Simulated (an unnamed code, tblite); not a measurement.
# (Br2In-mu-SH)3 (Br6H3In3S3): spin states and exact exchange

Aim: set other spin states of (Br2In-mu-SH)3 (Br6H3In3S3) against its singlet, on many levels of theory.

Method: as each input shows; program: unnamed code, Gaussian basis.

Levels to be run: triplet, at the geometry of the singlet (GFN1-xTB, GFN2-xTB, PBE0-D4/def2-TZVP, PBE-D4/def2-TZVP, r2SCAN-D4/def2-TZVP); the singlet's energies come from earlier runs.

2 further runs of the same task are left out: 1 that didn't finish, 1 set aside as unsound or not needed. Runs told in other sessions of the task aren't counted.

### Step 1. The structure

The geometry is that of the singlet, from an earlier relaxation (PBE-D4/def2-SVP).

15 atoms, charge 0, spin multiplicity 1.

Bond lengths: In1–Br2 2.493 Å, In1–Br3 2.512 Å, In1–S4 2.584 Å, In1–S12 2.584 Å, S4–In5 2.609 Å, S4–H13 1.366 Å, In5–Br6 2.504 Å, In5–Br7 2.502 Å, In5–S8 2.589 Å, S8–In9 2.586 Å, S8–H14 1.372 Å, In9–Br10 2.504 Å, In9–Br11 2.502 Å, In9–S12 2.610 Å, S12–H15 1.366 Å. Angles: Br2–In1–Br3 121.4°, Br2–In1–S4 111.2°, Br2–In1–S12 110.3°, Br3–In1–S4 107.8°, Br3–In1–S12 109.5°, S4–In1–S12 92.8°, In1–S4–In5 102.1°, In1–S4–H13 94.1°, In5–S4–H13 90.3°, S4–In5–Br6 105.9°, S4–In5–Br7 101.9°, S4–In5–S8 114.6°, Br6–In5–Br7 123.9°, Br6–In5–S8 102.7°, Br7–In5–S8 108.4°, In5–S8–In9 111.9°, In5–S8–H14 90.4°, In9–S8–H14 90.4° and more.

In takes a core potential in the def2 sets. No spin-orbit coupling is included.

### Step 2. Triplet at the fixed geometry, GFN1-xTB

Tight binding, by tblite at 300 K electronic temperature and without a spin-polarisation term:

```python
tblite.interface.Calculator('GFN1-xTB', numbers, positions, charge=0, uhf=2).singlepoint()
```

Energy -1114.0124 eV.

### Step 3. Triplet at the fixed geometry, GFN2-xTB

Tight binding, by tblite at 300 K electronic temperature and without a spin-polarisation term:

```python
tblite.interface.Calculator('GFN2-xTB', numbers, positions, charge=0, uhf=2).singlepoint()
```

Energy -1084.0515 eV.

### Step 4. Triplet at the fixed geometry, PBE0-D4/def2-TZVP

Contents of in.yaml:

```yaml
crystal:
  periodic: [false, false, false]
  atoms:
    - {symbol: In, position_ang: [2.193888, -0.621505, -0.275327]}
    - {symbol: Br, position_ang: [4.379224, -1.720165, -0.754903]}
    - {symbol: Br, position_ang: [2.063516, 1.513588, 1.041600]}
    - {symbol: S, position_ang: [0.812728, -0.302150, -2.435213]}
    - {symbol: In, position_ang: [-0.986063, 1.430819, -1.681360]}
    - {symbol: Br, position_ang: [-3.172577, 0.566398, -2.543500]}
    - {symbol: Br, position_ang: [0.042599, 3.592726, -2.408791]}
    - {symbol: S, position_ang: [-1.381493, 1.533781, 0.875221]}
    - {symbol: In, position_ang: [-1.141114, -0.791498, 1.981710]}
    - {symbol: Br, position_ang: [-3.413557, -1.798576, 1.680605]}
    - {symbol: Br, position_ang: [-0.035982, -0.555179, 4.213792]}
    - {symbol: S, position_ang: [0.519972, -2.336669, 0.691812]}
    - {symbol: H, position_ang: [1.600237, 0.709798, -2.906730]}
    - {symbol: H, position_ang: [-2.723134, 1.317209, 0.687074]}
    - {symbol: H, position_ang: [1.241757, -2.538587, 1.834009]}
basis:
  gaussian: {orbitals: def2-TZVP, fitting: {mean_field: def2-universal-jkfit}}
magnetization: {spin_polarized: true, initial_magnetization: 2}
hamiltonian: {xc: pbe0, dispersion: d4}
scf: {omitted_lower_state_checks: [starts]}
output: {orbitals: {seedname: orbitals}}
```

Run with:

```console
dft run in.yaml --threads 2 --pin off --events-out ev --progress --plain --max-ram 32768MiB --backend cuda --devices 0, --max-vram 18GiB
```

Log:

```text
Functional definition: PBE0
  name "PBE0"
  cite "Adamo & Barone, J. Chem. Phys. 110, 6158 (1999) doi:10.1063/1.478522"
  cite "Perdew, Burke & Ernzerhof, Phys. Rev. Lett. 77, 3865 (1996) doi:10.1103/PhysRevLett.77.3865"
  parent pbe
  parameter a = 0.25
  parameter kappa = 0.804
  parameter beta = 0.06672455060314922
  exchange = (1 - a)*pbe_x(kappa = kappa, mu = beta*pi^2/3) + a*exact_x
  correlation = pbe_c(beta = beta)
these checks for a lower state are left out or cut short: starts
2688 factors; integrals over basis functions are off by at most 5.5e-1 eV
mean field evaluation 1: about -468303.0552 eV, gradient 2.4e1 eV
mean field evaluation 2: about -468297.8849 eV, gradient 3.6e1 eV
mean field evaluation 4: about -468304.8000 eV, gradient 1.2e1 eV
mean field evaluation 8: about -468305.9856 eV, gradient 9.4e-1 eV
mean field evaluation 16: about -468306.0865 eV, gradient 7.7e-1 eV
mean field evaluation 32: about -468306.1351 eV, gradient 8.4e-4 eV
mean field -468306.13511764 eV, -17209.9330362739 hartree, gradient 6.0e-6 eV, S^2 2.006162; 0 other end points of the search recorded, 0 dependent functions left out
reference -468306.13517263 eV, -17209.9330382950 hartree; 163, 161 occupied and 404, 406 virtual orbitals, 2688 factors
Total energy: -468307.18134669 eV, -17209.9714844825 hartree
Checks for a lower state left out: starts
```

It took 35 s on 1 × H100 (card shared with other runs) with 2 threads of AMD EPYC 7R13, shared host; peak host memory 1.2 GiB.

HOMO -4.58 eV, LUMO -7.43 eV (over both spins; with the spin held, an empty level of the minority spin lies below the top filled one); ⟨S²⟩ 2.006 (pure: 2.00).

### Step 5. Triplet at the fixed geometry, PBE-D4/def2-TZVP

start.molden holds the orbitals of an earlier run on this state, given as this run's starting guess.

in.yaml, as its differences from that of step 4:

```diff
@@ -19,5 +19,5 @@
 basis:
-  gaussian: {orbitals: def2-TZVP, fitting: {mean_field: def2-universal-jkfit}}
+  gaussian: {orbitals: def2-TZVP, fitting: {mean_field: def2-universal-jkfit}, initial_orbitals: start.molden}
 magnetization: {spin_polarized: true, initial_magnetization: 2}
-hamiltonian: {xc: pbe0, dispersion: d4}
+hamiltonian: {xc: pbe, dispersion: d4}
 scf: {omitted_lower_state_checks: [starts]}
```

Same command.

Log:

```text
Functional definition: PBE
  name "PBE"
  cite "Perdew, Burke & Ernzerhof, Phys. Rev. Lett. 77, 3865 (1996) doi:10.1103/PhysRevLett.77.3865"
  parent pbe
  parameter kappa = 0.804
  parameter beta = 0.06672455060314922
  exchange = pbe_x(kappa = kappa, mu = beta*pi^2/3)
  correlation = pbe_c(beta = beta)
these checks for a lower state are left out or cut short: starts
2688 factors; integrals over basis functions are off by at most 5.5e-1 eV
mean field evaluation 1: about -468289.0325 eV, gradient 1.7e1 eV
mean field evaluation 2: about -468289.4725 eV, gradient 7.3e-1 eV
mean field evaluation 4: about -468289.6304 eV, gradient 3.6e-1 eV
mean field evaluation 8: about -468289.6472 eV, gradient 4.3e-2 eV
mean field evaluation 16: about -468289.6486 eV, gradient 6.8e-4 eV
mean field -468289.64864281 eV, -17209.3271694989 hartree, gradient 2.5e-6 eV, S^2 2.001014; 0 other end points of the search recorded, 0 dependent functions left out
reference -468289.64871779 eV, -17209.3271722544 hartree; 163, 161 occupied and 404, 406 virtual orbitals, 2688 factors
Total energy: -468290.79107920 eV, -17209.3691532618 hartree
Checks for a lower state left out: starts
```

Wall time 32 s (1 × H100 (card shared with other runs) with 2 threads of AMD EPYC 7R13, shared host); peak host memory 1.2 GiB.

HOMO -3.96 eV, LUMO -7.35 eV (over both spins; with the spin held, an empty level of the minority spin lies below the top filled one); ⟨S²⟩ 2.001 (pure: 2.00).

### Step 6. Triplet at the fixed geometry, r2SCAN-D4/def2-TZVP

in.yaml, as its differences from that of step 5:

```diff
@@ -21,3 +21,3 @@
 magnetization: {spin_polarized: true, initial_magnetization: 2}
-hamiltonian: {xc: pbe, dispersion: d4}
+hamiltonian: {xc: r2scan, dispersion: d4}
 scf: {omitted_lower_state_checks: [starts]}
```

Launched as before.

Log, cut to the lines that bear on the results:

```text
Functional definition: r2SCAN
  name "r2SCAN"
  cite "Furness, Kaplan, Ning, Perdew & Sun, J. Phys. Chem. Lett. 11, 8208 (2020) doi:10.1021/acs.jpclett.0c02405"
  cite "Furness, Kaplan, Ning, Perdew & Sun, J. Phys. Chem. Lett. 11, 9248 (2020) doi:10.1021/acs.jpclett.0c03077"
  parent r2scan
[...]
2688 factors; integrals over basis functions are off by at most 5.5e-1 eV
[...]
mean field -468368.08342184 eV, -17212.2095944631 hartree, gradient 2.4e-6 eV, S^2 2.002559; 0 other end points of the search recorded, 0 dependent functions left out
reference -468368.08344765 eV, -17212.2095954116 hartree; 163, 161 occupied and 404, 406 virtual orbitals, 2688 factors
Total energy: -468368.38973761 eV, -17212.2208513601 hartree
Checks for a lower state left out: starts
```

Wall time 33 s (1 × H100 (card shared with other runs) with 2 threads of AMD EPYC 7R13, shared host); peak host memory 1.4 GiB.

Report: HOMO -3.95 eV, LUMO -7.66 eV (over both spins; with the spin held, an empty level of the minority spin lies below the top filled one); ⟨S²⟩ 2.003 (pure: 2.00).

### Step 7. Triplet less singlet, vertical

The singlet's energies are those of its earlier runs, whose logs aren't repeated here.

| level | triplet less singlet, vertical (kcal/mol) | time |
| --- | --- | --- |
| GFN1-xTB | +74.9 | - |
| GFN2-xTB | +61.9 | - |
| PBE-D4/def2-TZVP | +77.1 | 38 s |
| r2SCAN-D4/def2-TZVP | +86.2 | 40 s |
| PBE0-D4/def2-TZVP | +96.2 | 44 s |

Times add the two runs. Tight binding without a spin term can't rank spin states.

### Step 8. Results

| quantity | value |
| --- | --- |
| triplet less singlet, vertical, functionals in def2-TZVP | +77.1 (PBE-D4) to +96.2 kcal/mol (PBE0-D4) |

**Reading.** All functionals put the triplet above the singlet, over a spread of 19.1 kcal/mol. The checks for a lower triplet were left out, so another state of that spin may lie lower. These are electronic energies, without zero-point motion, entropy or surroundings.
